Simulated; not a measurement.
# C4H9AlClN: single points with varied inputs, part 2 of 2

Gaussian basis; the settings change from run to run.

## 8. HSE06/aug-cc-pVDZ

This run has atoms shaken by 0.15 Å, density fitting with def2-universal-jkfit, high accuracy.

Contents of in.yaml:

```yaml
crystal:
  periodic: [false, false, false]
  atoms:
    - {symbol: C, position_ang: [2.258234, -0.109057, 2.446113]}
    - {symbol: C, position_ang: [1.317334, -0.093039, 1.336207]}
    - {symbol: N, position_ang: [0.296137, 0.139157, 0.571307]}
    - {symbol: Al, position_ang: [-0.584159, 0.698236, -1.007070]}
    - {symbol: C, position_ang: [-0.068799, -0.974822, -2.286283]}
    - {symbol: C, position_ang: [-2.338305, 0.597030, 0.130866]}
    - {symbol: Cl, position_ang: [0.078489, 2.233982, -1.651956]}
    - {symbol: H, position_ang: [2.176706, -1.254784, 3.023339]}
    - {symbol: H, position_ang: [3.467899, 0.303747, 2.204862]}
    - {symbol: H, position_ang: [1.872463, 0.454280, 3.238695]}
    - {symbol: H, position_ang: [-0.507776, -2.059970, -1.658229]}
    - {symbol: H, position_ang: [-0.830390, -0.645218, -3.058856]}
    - {symbol: H, position_ang: [0.746751, -0.990822, -2.525688]}
    - {symbol: H, position_ang: [-2.884340, 0.798124, -0.915730]}
    - {symbol: H, position_ang: [-2.733663, -0.012202, 0.283764]}
    - {symbol: H, position_ang: [-2.354070, 1.221081, 0.603959]}
basis:
  gaussian: {orbitals: aug-cc-pVDZ, fitting: {mean_field: def2-universal-jkfit}}
hamiltonian: {xc: {name: HSE06}}
accuracy: high
output: {forces: true}
```

Launch:

```console
> dft run in.yaml --threads 4 --pin off --events-out ev --progress --plain --max-ram 11315MiB
```

Log, shortened:

```text
Functional definition: HSE06
  name "HSE06"
  cite "Heyd, Scuseria & Ernzerhof, J. Chem. Phys. 118, 8207 (2003) doi:10.1063/1.1564060"
  cite "Krukau, Vydrov, Izmaylov & Scuseria, J. Chem. Phys. 125, 224106 (2006) doi:10.1063/1.2404663"
  cite "Heyd & Scuseria, J. Chem. Phys. 120, 7274 (2004) doi:10.1063/1.1668634"
  cite "Ernzerhof & Perdew, J. Chem. Phys. 109, 3313 (1998) doi:10.1063/1.476928"
  cite "Perdew, Burke & Ernzerhof, Phys. Rev. Lett. 77, 3865 (1996) doi:10.1103/PhysRevLett.77.3865"
  parent pbe
[...]
  # The whole range is PBE's own exchange, as in plane waves. The composition of these papers is wPBEh.
[...]
795 factors; integrals over basis functions are off by at most 3.7e-1 eV
795 factors; integrals over basis functions are off by at most 2.1e-6 eV
[...]
Atom 6 at     0.078489     2.233982    -1.651956 Å, force     3.937917     9.828841    -3.823006 eV/Å
Atom 7 at     2.176706    -1.254784     3.023339 Å, force     0.785189     2.928386    -2.067112 eV/Å
Atom 8 at     3.467899     0.303747     2.204862 Å, force    -3.772741    -1.614036     0.455585 eV/Å
Atom 9 at     1.872463     0.454280     3.238695 Å, force    -0.732699     1.649103     1.310538 eV/Å
Atom 10 at    -0.507776    -2.059970    -1.658229 Å, force     1.470678     3.311575    -2.218477 eV/Å
Atom 11 at    -0.830390    -0.645218    -3.058856 Å, force     0.889301    -0.963022     0.237706 eV/Å
Atom 12 at     0.746751    -0.990822    -2.525688 Å, force    17.167500    -0.619771    -5.221647 eV/Å
Atom 13 at    -2.884340     0.798124    -0.915730 Å, force     0.463249     0.639593     1.845422 eV/Å
Atom 14 at    -2.733663    -0.012202     0.283764 Å, force   -18.748442   -31.146811     8.591989 eV/Å
Atom 15 at    -2.354070     1.221081     0.603959 Å, force    -1.004106    22.699137    16.979833 eV/Å
Dipole moment:     0.970693    -0.104295     1.215183 e Å
```

Wall time 14 s (4 threads of Arm Neoverse V1, shared host); peak memory 0.98 GiB.

Largest force 37.356 eV/Å, dipole 7.49 D.

## 9. wB97/6-31G*

Set apart from the defaults: the search for lower states set to light.

Contents of in.yaml:

```yaml
crystal:
  periodic: [false, false, false]
  atoms:
    - {symbol: C, position_ang: [2.264025, -0.152993, 2.465913]}
    - {symbol: C, position_ang: [1.328672, -0.000804, 1.379898]}
    - {symbol: N, position_ang: [0.591548, 0.128381, 0.516251]}
    - {symbol: Al, position_ang: [-0.649451, 0.489890, -1.054126]}
    - {symbol: C, position_ang: [-0.224320, -1.006341, -2.244414]}
    - {symbol: C, position_ang: [-2.385242, 0.637373, -0.158877]}
    - {symbol: Cl, position_ang: [0.217877, 2.375818, -1.642447]}
    - {symbol: H, position_ang: [2.291185, -1.195598, 2.786372]}
    - {symbol: H, position_ang: [3.258545, 0.149490, 2.133643]}
    - {symbol: H, position_ang: [1.957379, 0.475426, 3.303645]}
    - {symbol: H, position_ang: [-0.475793, -1.973609, -1.796227]}
    - {symbol: H, position_ang: [-0.789964, -0.931260, -3.178885]}
    - {symbol: H, position_ang: [0.835456, -1.027854, -2.515661]}
    - {symbol: H, position_ang: [-3.173342, 0.881814, -0.878582]}
    - {symbol: H, position_ang: [-2.677754, -0.298827, 0.328671]}
    - {symbol: H, position_ang: [-2.391719, 1.426395, 0.599128]}
basis:
  gaussian: {orbitals: "6-31G*"}
hamiltonian: {xc: {name: wB97}}
scf: {lower_state_search: light}
output: {forces: true}
```

Same command.

Log, shortened:

```text
Functional definition: wB97
  name "wB97"
  cite "Chai & Head-Gordon, J. Chem. Phys. 128, 084106 (2008) doi:10.1063/1.2834918"
  cite "Becke, J. Chem. Phys. 107, 8554 (1997) doi:10.1063/1.475007"
[...]
  # The coefficients of nought are those of the uniform gas.
[...]
      + integral(e_c_pw_opposite_spin*poly(b97_u_opposite, 1, cos1, cos2, cos3, cos4))
1671 factors; their error is unknown
520 factors; integrals over basis functions are off by at most 1.3e-5 eV
[...]
mean field -24904.86309932 eV, -915.2368377775 hartree, gradient 2.5e-5 eV, S^2 0.000000; 0 other end points of the search recorded, 0 dependent functions left out
[...]
reference -24904.86308765 eV, -915.2368373485 hartree; 35, 35 occupied and 96, 96 virtual orbitals, 1671 factors
Total energy: -24904.86308765 eV, -915.2368373485 hartree
[...]
Atom 6 at     0.217877     2.375818    -1.642447 Å, force     0.051374     0.107440    -0.031738 eV/Å
Atom 7 at     2.291185    -1.195598     2.786372 Å, force     0.009234    -0.103302     0.038423 eV/Å
Atom 8 at     3.258545     0.149490     2.133643 Å, force     0.099057     0.029029    -0.025089 eV/Å
Atom 9 at     1.957379     0.475426     3.303645 Å, force    -0.023963     0.059849     0.085986 eV/Å
Atom 10 at    -0.475793    -1.973609    -1.796227 Å, force    -0.021479    -0.138758     0.036438 eV/Å
Atom 11 at    -0.789964    -0.931260    -3.178885 Å, force    -0.053550    -0.020611    -0.129341 eV/Å
Atom 12 at     0.835456    -1.027854    -2.515661 Å, force     0.138769    -0.036901    -0.058825 eV/Å
Atom 13 at    -3.173342     0.881814    -0.878582 Å, force    -0.122647     0.032031    -0.062537 eV/Å
Atom 14 at    -2.677754    -0.298827     0.328671 Å, force    -0.060657    -0.108894     0.074021 eV/Å
Atom 15 at    -2.391719     1.426395     0.599128 Å, force    -0.039002     0.098613     0.112909 eV/Å
Dipole moment:     0.862917    -0.741693     1.476582 e Å
```

Run time: 6 s. Hardware: 4 threads of Arm Neoverse V1, shared host; peak memory 0.34 GiB.

Largest force 0.807 eV/Å, dipole 8.95 D.

## 10. RPA/6-31G

Set apart from the defaults: charge -1, multiplicity 2, atoms shaken by 0.03 Å, density fitting with cc-pVTZ-jkfit, finite nuclei, the search for lower states set to full.

Contents of in.yaml:

```yaml
crystal:
  periodic: [false, false, false]
  atoms:
    - {symbol: C, position_ang: [2.321739, -0.148444, 2.496374]}
    - {symbol: C, position_ang: [1.295509, -0.045103, 1.371037]}
    - {symbol: N, position_ang: [0.583722, 0.137911, 0.558285]}
    - {symbol: Al, position_ang: [-0.653015, 0.472880, -1.020117]}
    - {symbol: C, position_ang: [-0.179244, -1.019476, -2.269922]}
    - {symbol: C, position_ang: [-2.354680, 0.622741, -0.076965]}
    - {symbol: Cl, position_ang: [0.175085, 2.332782, -1.645884]}
    - {symbol: H, position_ang: [2.318447, -1.223533, 2.712596]}
    - {symbol: H, position_ang: [3.277132, 0.137867, 2.121327]}
    - {symbol: H, position_ang: [1.929411, 0.488095, 3.274041]}
    - {symbol: H, position_ang: [-0.510490, -1.957849, -1.765526]}
    - {symbol: H, position_ang: [-0.739613, -0.930395, -3.199127]}
    - {symbol: H, position_ang: [0.854259, -1.019288, -2.522371]}
    - {symbol: H, position_ang: [-3.199165, 0.894548, -0.873328]}
    - {symbol: H, position_ang: [-2.723624, -0.334678, 0.315709]}
    - {symbol: H, position_ang: [-2.407873, 1.459395, 0.544324]}
basis:
  gaussian: {orbitals: 6-31G, fitting: {mean_field: cc-pVTZ-jkfit}, nuclear_model: gaussian}
total_charge: -1
magnetization: {spin_polarized: true, initial_magnetization: 1}
hamiltonian: {xc: {name: HF}}
correlation: {method: rpa}
scf: {lower_state_search: full}
```

Same command.

Log, shortened:

```text
Functional definition: HF
  name "HF"
  cite "Fock, Z. Phys. 61, 126 (1930) doi:10.1007/BF01340294"
  parent pbe
[...]
907 factors; integrals over basis functions are off by at most 2.0e-3 eV
[...]
mean field -24828.07021783 eV, -912.4147514347 hartree, gradient 1.9e-6 eV, S^2 0.761313; 12 other end points of the search recorded, 0 dependent functions left out
15 core orbitals not correlated: weight in the atoms' cores, before any rotation towards them, 1.000 or more for the frozen orbitals, at most 0.000 for the correlated occupied ones
reference -24828.07021783 eV, -912.4147514347 hartree; 21, 20 occupied and 53, 54 virtual orbitals, 907 factors
Total energy: -24844.42313407 eV, -913.0157100222 hartree
```

Wall time 13 s (4 threads of Arm Neoverse V1, shared host); peak memory 0.27 GiB.

⟨S²⟩ 0.761.

## 11. The runs in one table

| level | charge | multiplicity | geometry | functions | energy (eV) | time |
| --- | --- | --- | --- | --- | --- | --- |
| SPW92/aug-cc-pVTZ | 0 | 1 | relaxed | 537 | -24788.094 | 7.5 s |
| B3LYP/def2-TZVPP | 0 | 1 | relaxed | 365 | -24911.490 | 4.8 s |
| wB97/6-31++G** | 0 | 1 | relaxed | 195 | -24905.458 | 10 s |
| PBE0-DH/def2-TZVPP | 0 | 1 | relaxed | 365 | -24894.956 | 5.4 min |
| wB97X/6-31G* | 0 | 1 | relaxed | 131 | -24904.559 | 2.9 s |
| r2SCAN50/6-31++G** | 0 | 1 | relaxed | 195 | -24900.459 | 3.9 s |
| HSE06/aug-cc-pVDZ | 0 | 1 | shaken | 250 | -24877.488 | 14 s |
| wB97/6-31G* | 0 | 1 | relaxed | 131 | -24904.863 | 6 s |
| RPA/6-31G | -1 | 2 | shaken | 89 | -24844.423 | 13 s |

## 12. Outcome

The summary covers parts 1 to 2.

| quantity | value |
| --- | --- |
| runs | 9 |
| quickest | wB97X/6-31G*, 2.9 s |
| slowest | PBE0-DH/def2-TZVPP, 5.4 min |
| spread of total energies, same state and geometry | 123.4 eV |
| dipole, same state and geometry | 8.69 to 8.98 D |

What this shows: PBE0-DH/def2-TZVPP took 112 times as long as wB97X/6-31G*. The jobs differ in tasks and options as well as level. Total energies at one charge and spin differ by 123 eV between levels, so only differences within one level mean anything. At the PBE0-D4/def2-TZVP geometry and in the same state, the sound runs without point charges leave forces up to 0.90 eV/Å (wB97/6-31++G**), against 37.4 eV/Å where the atoms were moved. At that geometry and state the dipole changes by 3 % between the lowest and highest value.
